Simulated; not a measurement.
**H2Br (doublet): correlated methods under varied settings at distance H1–H2 along a hydrogen transfer = 1.263 Å**

What do other methods and options give for H2Br (doublet) at this geometry, and how long do they take?

Program: an electronic-structure code, Gaussian basis. Level of theory: the settings change from run to run. These are calculated values, not measurements.

7 further runs of the same task are left out: 1 for a mislabelled method, 4 that didn't finish, 2 set aside as unsound or not needed.

## 1. The geometry

The geometry derives from fragments relaxed apart (PBE0/def2-TZVP) and kept rigid, so it is no stationary point. A hydrogen atom is moved between rigid fragments. No spin-orbit coupling is included. The filled d shell of Br may be among the frozen orbitals whatever the setting's name suggests; the logs give the count.

3 atoms, charge 0, spin multiplicity 2.

Atoms are counted from 1 here; the program's logs count them from 0.

Bond lengths: H2–Br3 1.616 Å.

## 2. CCSD(T)/6-31G

Contents of in.yaml:

```yaml
crystal:
  periodic: [false, false, false]
  atoms:
    - {symbol: H, position_ang: [0.000000, 0.000000, -1.380667]}
    - {symbol: H, position_ang: [0.000000, 0.000000, -0.117667]}
    - {symbol: Br, position_ang: [0.000000, 0.000000, 1.498333]}
basis:
  gaussian: {orbitals: 6-31G}
magnetization: {spin_polarized: false, initial_magnetization: 1}
hamiltonian: {xc: {name: r2SCAN}}
correlation: {method: ccsd_t, electrons: all}
accuracy: high
scf: {omitted_lower_state_checks: [cluster_reference]}
```

Launch:

```
$ dft run in.yaml --threads 1 --pin off --events-out ev --progress --plain --max-ram 2393MiB
```

The log of the run, shortened:

```text
Functional definition: r2SCAN
  name "r2SCAN"
  cite "Furness, Kaplan, Ning, Perdew & Sun, J. Phys. Chem. Lett. 11, 8208 (2020) doi:10.1021/acs.jpclett.0c02405"
  cite "Furness, Kaplan, Ning, Perdew & Sun, J. Phys. Chem. Lett. 11, 9248 (2020) doi:10.1021/acs.jpclett.0c03077"
  parent r2scan
[...]
485 factors; integrals over basis functions are off by at most 4.4e-9 eV
[...]
mean field -70065.26072683 eV, -2574.8508397714 hartree, gradient 6.9e-8 eV, S^2 0.750000; 2 other end points of the search recorded, 0 dependent functions left out
reference -70017.50052382 eV, -2573.0956846838 hartree; 19, 18 occupied and 14, 15 virtual orbitals, 485 factors
second order -6.54082649 eV of doubles, -0.25146624 eV of singles
cycle   1  -6.48787630 eV  change    3.0e-1 eV  update   5.3e-2
[...]
cycle  20  -6.70172443 eV  change  -4.6e-10 eV  update   3.5e-9
perturbative correction -0.05958102 eV, -0.0021895620 hartree
Total energy: -70024.26182927 eV, -2573.3441580762 hartree
Checks for a lower state left out: cluster_reference
```

Wall time 8.5 s (1 thread of Arm Neoverse V1, shared host).

From the report: correlation -6.7613 eV; T1 0.013; largest double amplitude 0.12. The orbitals are Kohn-Sham ones, so correlation energy and T1 don't compare with those on Hartree-Fock orbitals.

## 3. BCCD on ROHF/STO-3G

Contents of in.yaml:

```yaml
crystal:
  periodic: [false, false, false]
  atoms:
    - {symbol: H, position_ang: [0.000000, 0.000000, -1.380667]}
    - {symbol: H, position_ang: [0.000000, 0.000000, -0.117667]}
    - {symbol: Br, position_ang: [0.000000, 0.000000, 1.498333]}
basis:
  gaussian: {orbitals: STO-3G}
magnetization: {spin_polarized: false, initial_magnetization: 1}
correlation: {method: bccd, electrons: outside_noble_gas}
```

Same command.

The log of the run, shortened:

```text
Functional definition: HF
  name "HF"
  cite "Fock, Z. Phys. 61, 126 (1930) doi:10.1007/BF01340294"
  parent pbe
[...]
197 factors; integrals over basis functions are off by at most 2.9e-5 eV
[...]
mean field -69271.21471825 eV, -2545.6701871798 hartree, gradient 6.9e-6 eV, S^2 0.750000; 1 other end points of the search recorded, 0 dependent functions left out
determinant -69271.21471825 eV, -2545.6701871798 hartree, with singles and doubles -69272.15365974 eV, -2545.7046926434 hartree
determinant -69268.63748302 eV, -2545.5754755320 hartree, with singles and doubles -69269.73877708 eV, -2545.6159473424 hartree
14 core orbitals not correlated: weight in the atoms' cores, before any rotation towards them, 1.000 or more for the frozen orbitals, at most 0.000 for the correlated occupied ones
reference -69271.21471825 eV, -2545.6701871798 hartree; 5, 4 occupied and 1, 2 virtual orbitals, 197 factors
second order -0.47066715 eV of doubles, -0.05778799 eV of singles
cycle   1  -0.95186116 eV  change   -1.3e-2 eV  update   1.1e-2
[...]
cycle   8  -0.93995363 eV  change   -2.3e-6 eV  update   6.2e-6
Total energy: -69272.15467188 eV, -2545.7047298386 hartree
```

It took 0.21 s on 1 thread of Arm Neoverse V1, shared host.

From the report: correlation -0.9400 eV; largest double amplitude 0.15.

## 4. CCSD on ROHF/cc-pVTZ

Changes to in.yaml since step 3:

```diff
@@ -7,4 +7,6 @@
 basis:
-  gaussian: {orbitals: STO-3G}
+  gaussian: {orbitals: cc-pVTZ}
 magnetization: {spin_polarized: false, initial_magnetization: 1}
-correlation: {method: bccd, electrons: outside_noble_gas}
+correlation: {method: ccsd, electrons: outside_noble_gas}
+accuracy: high
+output: {forces: true}
```

The command is unchanged.

The log of the run, shortened:

```text
Functional definition: HF
  name "HF"
  cite "Fock, Z. Phys. 61, 126 (1930) doi:10.1007/BF01340294"
  parent pbe
[...]
926 factors; integrals over basis functions are off by at most 4.3e-9 eV
[...]
mean field -70029.15466735 eV, -2573.5239665592 hartree, gradient 1.8e-8 eV, S^2 0.750000; 3 other end points of the search recorded, 0 dependent functions left out
[...]
determinant -70029.15466735 eV, -2573.5239665592 hartree, with singles and doubles -70034.81561967 eV, -2573.7320027198 hartree
determinant -70026.89386769 eV, -2573.4408837041 hartree, with singles and doubles -70032.72200627 eV, -2573.6550638464 hartree
14 core orbitals not correlated: weight in the atoms' cores, before any rotation towards them, 1.000 or more for the frozen orbitals, at most 0.000 for the correlated occupied ones
reference -70029.15466735 eV, -2573.5239665592 hartree; 5, 4 occupied and 52, 53 virtual orbitals, 926 factors
second order -4.96977816 eV of doubles, -0.04880190 eV of singles
cycle   1  -5.62544562 eV  change   -2.0e-1 eV  update   1.4e-2
[...]
cycle  21  -5.64181774 eV  change   4.0e-10 eV  update  2.8e-10
[...]
Total energy: -70034.79648509 eV, -2573.7312995369 hartree
Atom 0 at     0.000000     0.000000    -1.380667 Å, force    -0.000000    -0.000000     0.663111 eV/Å
Atom 1 at     0.000000     0.000000    -0.117667 Å, force     0.000000     0.000000     1.020945 eV/Å
Atom 2 at     0.000000     0.000000     1.498333 Å, force     0.000000     0.000000    -1.684056 eV/Å
Dipole moment:     0.000000     0.000000    -0.279783 e Å
```

Run time: 18 s. Hardware: 1 thread of Arm Neoverse V1, shared host; peak memory 0.37 GiB.

From the report: correlation -5.6418 eV; T1 0.031; largest double amplitude 0.08.

## 5. CCSD(T) on UHF/6-31G*

Contents of in.yaml:

```yaml
crystal:
  periodic: [false, false, false]
  atoms:
    - {symbol: H, position_ang: [0.000000, 0.000000, -1.380667]}
    - {symbol: H, position_ang: [0.000000, 0.000000, -0.117667]}
    - {symbol: Br, position_ang: [0.000000, 0.000000, 1.498333]}
basis:
  gaussian: {orbitals: "6-31G*"}
magnetization: {spin_polarized: true, initial_magnetization: 1}
hamiltonian: {pseudopotentials: {relativity: none}}
correlation: {method: ccsd_t, electrons: all, diis_vectors: 4}
```

The command is unchanged.

The log of the run, shortened:

```text
Functional definition: HF
  name "HF"
  cite "Fock, Z. Phys. 61, 126 (1930) doi:10.1007/BF01340294"
  parent pbe
[...]
395 factors; integrals over basis functions are off by at most 8.5e-4 eV
[...]
mean field -70019.36286676 eV, -2573.1641245248 hartree, gradient 3.0e-6 eV, S^2 0.799708; 1 other end points of the search recorded, 0 dependent functions left out
determinant -70019.36286676 eV, -2573.1641245248 hartree, with singles and doubles -70028.14467594 eV, -2573.4868500595 hartree
determinant -70017.00083745 eV, -2573.0773215486 hartree, with singles and doubles -70025.85498799 eV, -2573.4027055792 hartree
reference -70019.36286676 eV, -2573.1641245248 hartree; 19, 18 occupied and 20, 21 virtual orbitals, 395 factors
second order -8.76407895 eV of doubles, -0.00000000 eV of singles
cycle   1  -8.78133810 eV  change    4.7e-4 eV  update   1.2e-3
[...]
cycle   6  -8.78252551 eV  change   -1.4e-5 eV  update   7.9e-6
perturbative correction -0.13466875 eV, -0.0049489852 hartree
Total energy: -70028.28006103 eV, -2573.4918253696 hartree
```

Run time: 4.1 s. Hardware: 1 thread of Arm Neoverse V1, shared host.

From the report: ⟨S²⟩ of the determinant 0.800 (pure doublet: 0.75); correlation -8.9172 eV; T1 0.008; largest double amplitude 0.10.

## 6. The runs in one table

Where basis and cores are those of an earlier UCCSDT(Q)/cc-pVTZ run (-70035.0265 eV), and the state is the same kind, the miss against it is given.

```tsv
level	correlated	functions	energy (eV)	from UCCSDT(Q) (meV)	time
CCSD(T)/6-31G (on r2SCAN orbitals)	all	33	-70024.2618		8.5 s
BCCD on ROHF/STO-3G	outside noble gas	20	-69272.1547		0.21 s
CCSD on ROHF/cc-pVTZ	outside noble gas	71	-70034.7965	230.0	18 s
CCSD(T) on UHF/6-31G*	all	39	-70028.2801		4.1 s
```

## 7. What came out

```
quantity                        value
    runs                            4
quickest  BCCD on ROHF/STO-3G, 0.21 s
 slowest   CCSD on ROHF/cc-pVTZ, 18 s
```

In words: Total energies in different bases, with other cores or another treatment of relativity can't be set against each other. CCSD on ROHF/cc-pVTZ took 86 times as long as BCCD on ROHF/STO-3G; the jobs differ in more than the method.
